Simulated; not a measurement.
# HgH5: a trial structure relaxed, part 4 of 4

Where does this trial cell of HgH5 go when cell and atoms are let free?

DFT PBE, scalar-relativistic, plane waves, PAW.

### Step 5. The same system, input altered

input.yaml

```yaml
crystal:
  lattice:
    - [4.0858701984, 0.0, 0.0]
    - [-2.0429350992, 3.5384673884, 0.0]
    - [0.0, 0.0, 2.8241726983]
  atoms:
    - { symbol: Hg, position: [0.0, 0.0, 0.0] }
    - { symbol: H, position: [0.0, 0.5, 0.5] }
    - { symbol: H, position: [0.3333333333, 0.6666666667, 0.0] }
    - { symbol: H, position: [0.6666666667, 0.3333333333, 0.0] }
    - { symbol: H, position: [0.5, 0.0, 0.5] }
    - { symbol: H, position: [0.5, 0.5, 0.5] }
basis:
  ecutwfc: 420
kpoints:
  mp_grid: { grid: [12, 12, 14] }
hamiltonian:
  xc: pbe
scf:
  occupations: { method: gaussian, width: 0.1 }
  max_iter: 80
output:
  forces: true
  eigenvalues: true
  stress: true
relax:
  adjacent_minimum: "off"
  f_tol: 0.01
  max_steps: 1
  cell: { stress_tol: 0.05 }
```

On the command line:

```
dft run input.yaml --threads 1 --pin off --max-ram 2048MiB --backend cpu --events-out ev --progress --plain --runs-dir out
```

The log of the run:

```text
Warning: RAYON_NUM_THREADS=1 ignored (pool sized by the plan → 1); use --threads N
The last accepted step is kept in <dir> (removed where the run ends without a failure and the disk answers)
Engine: dft, aarch64-unknown-linux-gnu
Pseudopotentials: kind: paw
Pseudopotential: Hg, paw, valence charge 20, recommended cutoff 420 eV (normal), Hg.paw
Pseudopotential: H, paw, valence charge 1, recommended cutoff 420 eV (normal), H.paw
Functional definition: PBE
  parameter kappa = 0.804
  parameter beta = 0.06672455060314922
  exchange = pbe_x(kappa = kappa, mu = beta*pi^2/3)
  correlation = pbe_c(beta = beta)
Crystal: 6 atoms, lattice volume = 40.831 Å³
Basis set: ecut = 420 eV, 801 PW (Γ), exchange–correlation on 60×60×40 points (8 copies of the dense FFT grid, shifted against one another)
Bands: 19, of which v1, the nominal top of the filled ones, is band 13 counted from 1 (12 counted from 0)
Symmetry: 24 space group operations
Space group: P6/mmm (ITA 191), of the structure as read, at distance tolerance 3.4e-5 Å
k-points: 152 of 2016
Non-local potential: Hg, projectors of the file, l = 0: 3, l = 1: 2, l = 2: 2, l = 3: 1
Non-local potential: H, projectors of the file, l = 0: 2, l = 1: 1
PAW form: soft (Blöchl's): semilocal exchange-correlation on the pseudo side does not see the compensation charge
PAW one-centre angular grid: Hg, 590 points (default); XC on 64 Gauss nodes
PAW one-centre angular grid: H, 110 points (default); XC on 64 Gauss nodes
Initial density: superposition of atomic densities (neutral atoms: chi_scale 0, normalization atom), corrected by the library's trained network
Initial wavefunctions: pseudopotential atomic-orbital guess
Functional: x = pbe(κ = 0.804, μ = 0.2195149727645171), c = pbe(β = 0.06672455060314922)
SCF iter   1: F=—  HF=-13885.057793 eV  |F-HF|=—  |Δ(HF+E_count)|=         —  Δρ=4.48e-3  dr2=1.43e-2  ethr=1.77e-3  ⟨swp⟩=5.2  Hψ=12308  notcnv=0  defer=1
preconditioner: auto → none  [metal: Δε(μ)=0.018 eV  Ē_g=12.698 eV  σ=0.100 eV  W_gap=0.10  n_scr=8 (ndim 8)  ℏωp=24.0 eV  f_vac=0.000  D(μ)=1.43/eV (n_scr^D=8)  sad-step TF]
SCF iter   2: F=—  HF=-13885.059093 eV  |F-HF|=—  |Δ(HF+E_count)|=   1.30e-3  Δρ=3.20e-3  dr2=7.29e-3  ethr=5.70e-5  ⟨swp⟩=1.1  Hψ=4124  notcnv=0  defer=3
SCF iter   3: F=—  HF=-13885.058002 eV  |F-HF|=—  |Δ(HF+E_count)|=   1.09e-3  Δρ=7.30e-4  dr2=2.97e-4  ethr=2.92e-5  ⟨swp⟩=1.7  Hψ=3155  notcnv=0  defer=3
SCF iter   4: F=—  HF=-13885.057973 eV  |F-HF|=—  |Δ(HF+E_count)|=   2.89e-5  Δρ=2.11e-4  dr2=1.34e-5  ethr=1.19e-6  ⟨swp⟩=2.1  Hψ=3666  notcnv=0  defer=3
SCF iter   5: F=—  HF=-13885.057981 eV  |F-HF|=—  |Δ(HF+E_count)|=   8.16e-6  Δρ=3.67e-5  dr2=4.25e-7  ethr=5.37e-8  ⟨swp⟩=2.5  Hψ=4471  notcnv=0  defer=3
SCF iter   6: F=—  HF=-13885.057983 eV  |F-HF|=—  |Δ(HF+E_count)|=   2.07e-6  Δρ=8.70e-6  dr2=2.63e-8  ethr=1.70e-9  ⟨swp⟩=2.4  Hψ=3611  notcnv=0  defer=3
SCF iter   7: F=—  HF=-13885.057983 eV  |F-HF|=—  |Δ(HF+E_count)|=   2.90e-9  Δρ=1.79e-6  dr2=9.31e-10  ethr=1.05e-10  ⟨swp⟩=1.5  Hψ=3070  notcnv=0  defer=3
SCF iter   8: F=-13885.057983 eV  HF=-13885.057983 eV  |F-HF|=7.28e-12  |Δ(HF+E_count)|=  1.56e-10  Δρ=1.37e-7  dr2=5.50e-12  ethr=1.00e-12  ⟨swp⟩=7.6  Hψ=10992  notcnv=0
SCF 1 converged in 8 iterations: F = -13885.057983 eV  dr2 = 5.50e-12
relax step   1: F+E_penalty+E_count = -13885.05798347 eV  Δ(F+E_penalty+E_count) = +0.000e0 eV  max|allowed force component| = 8.433e-20 eV/Å  Δτ_max = 0.0000 Å  P = -0.092 GPa  Ω = 40.831 Å³  (8 SCF iters, accepted)
Step failed. What follows is not a result of the run: it is the report of the last solve that finished, which converged after 8 SCF iterations.
Free energy (F): -13885.057983 eV
Harris-Foulkes:  -13885.057983 eV  (|F-HF|=7.28e-12)
Internal energy: -13885.050924 eV  (E = F + TS)
E sigma→0 (E₀):  -13885.054454 eV
Entropy (-TS):   -0.007060 eV (-1.177 meV/atom)
Fermi energy:    9.625835 eV
--- Per-component energies (eV) ---
  E_band       = -473.961099
  E_kinetic    = 661.451835
  E_local      = -3121.480851  (includes V_loc(G=0)·N_el)
  E_nonlocal   = 78.549288
  E_hartree    = 1332.967671
  E_xc         = -261.453898
  E_vxc        = -315.741987  (∫ρ·V_xc dr)
  E_paw        = -9945.901043  (= ΣΔE_a)
  E_vpaw       = -442.671664  (= ΣTr[D̂ρ^β])
  E_aug_tail   = -0.003181  (compensation charges beyond the density's cutoff)
  E_ewald      = -2629.180743
  E_smearing   = -0.007060  (= −TS)
  E_closure    = 0.000000  (closes the sum)
  Σ components = -13885.057983   (vs F -13885.057983, Δ=0.00e0)
--- Forces (eV/Å), atoms counted from 1 ---
  atom   1  Hg     0.00000000    -0.00000000     0.00000000
  atom   2  H     -0.00000000     0.00000000     0.00000000
  atom   3  H      0.00000000     0.00000000     0.00000000
  atom   4  H     -0.00000000    -0.00000000     0.00000000
  atom   5  H      0.00000000    -0.00000000     0.00000000
  atom   6  H      0.00000000     0.00000000     0.00000000
  max |Σ_I F_I| component: 3.61e-20 eV/Å
--- Stress (GPa, compression-positive) ---
        0.288454      -0.000000       0.000000
       -0.000000       0.288454       0.000000
        0.000000       0.000000      -0.851453
  P = ⅓ Tr σ = -0.0915 GPa (-0.915 kbar)
--- Band table (eV; the first three rows and the last of 152) ---
  k-point 0: bands = ["-105.4345", "-53.9093", "-53.8723", "-53.8723", "-2.1931", "0.9468", "2.0572", "2.0572", "3.2969", "3.2969", "7.9761", "10.0394", "10.0394", "11.7186", "13.0543", "13.0543", "14.1665", "19.5784", "26.4175"]
  k-point 1: bands = ["-105.4343", "-53.9145", "-53.8719", "-53.8719", "-2.0914", "1.0503", "2.0835", "2.0835", "3.2157", "3.2157", "8.0414", "10.0484", "10.0484", "11.7090", "13.2373", "13.2373", "13.4406", "20.3807", "25.4853"]
  k-point 2: bands = ["-105.4338", "-53.9290", "-53.8707", "-53.8707", "-1.7912", "1.3484", "2.1580", "2.1580", "2.9987", "2.9987", "8.2327", "10.0741", "10.0741", "11.2727", "12.4277", "13.7587", "13.7587", "21.8613", "23.7449"]
  k-point 151: bands = ["-105.4308", "-54.0131", "-53.8643", "-53.8643", "1.2295", "1.2295", "2.4391", "2.4391", "3.4881", "6.8332", "6.8332", "7.3818", "7.3818", "7.7126", "9.6244", "14.5940", "19.6912", "19.6912", "22.6692"]
End of that report.
this run last wrote the structure of step 1 to <dir>
Error: variable-cell relaxation did not converge after 1 steps: max|allowed force component| = 8.43e-20 eV/Å (threshold 1.0e-2), largest principal stress residual = 8.51e-1 GPa on the free part of the cell (threshold 5.0e-2). Raise `relax.max_steps` over both its present limit and 1, loosen the thresholds, or start from a cell closer to the target (`relax.cell.p_target` or `relax.cell.sigma_target`). Where this run's directory can be resumed (`checkpoint.write`), a resume goes on for up to `relax.max_steps` more
```

It took 6.7 s on 1 thread of Arm Neoverse V1, shared host; peak memory 0.37 GiB.

### Step 6. Reading the log

The relaxation stopped after 1 steps. The forces met their tolerance, but the stress was still 0.851 GPa off (tolerance 0.05). The cell it reached is not the equilibrium one.

In the input, relax.max_steps is 1. 

The cure: set relax.max_steps to 80.

### Step 7. Outcome

What follows sums up all 4 parts. Changes of volume or cell count from the first structure of part 1.

| quantity | value |
| --- | --- |
| symmetry at the end (tolerance 0.05 Å) | space group P6/mmm (No. 191) |
| conventional cell | a = 4.136 Å, b = 4.136 Å, c = 2.769 Å, α = 90.00°, β = 90.00°, γ = 120.00° |
| volume | 6.84 Å³/atom |
| energy over the elements (uncorrected; H, N, O, F and Cl as molecules) | +1.29 eV/atom |
| gap on the mesh | none (metal) |

The space group P6/mmm (No. 191) is kept, and the volume per atom shrinks by 36.3 % from the first guess. With a positive formation energy it can't be a ground state. No finished test with a distortion of lower symmetry is shown, so the end may be a saddle point. The runs treat Hg without spin-orbit coupling.
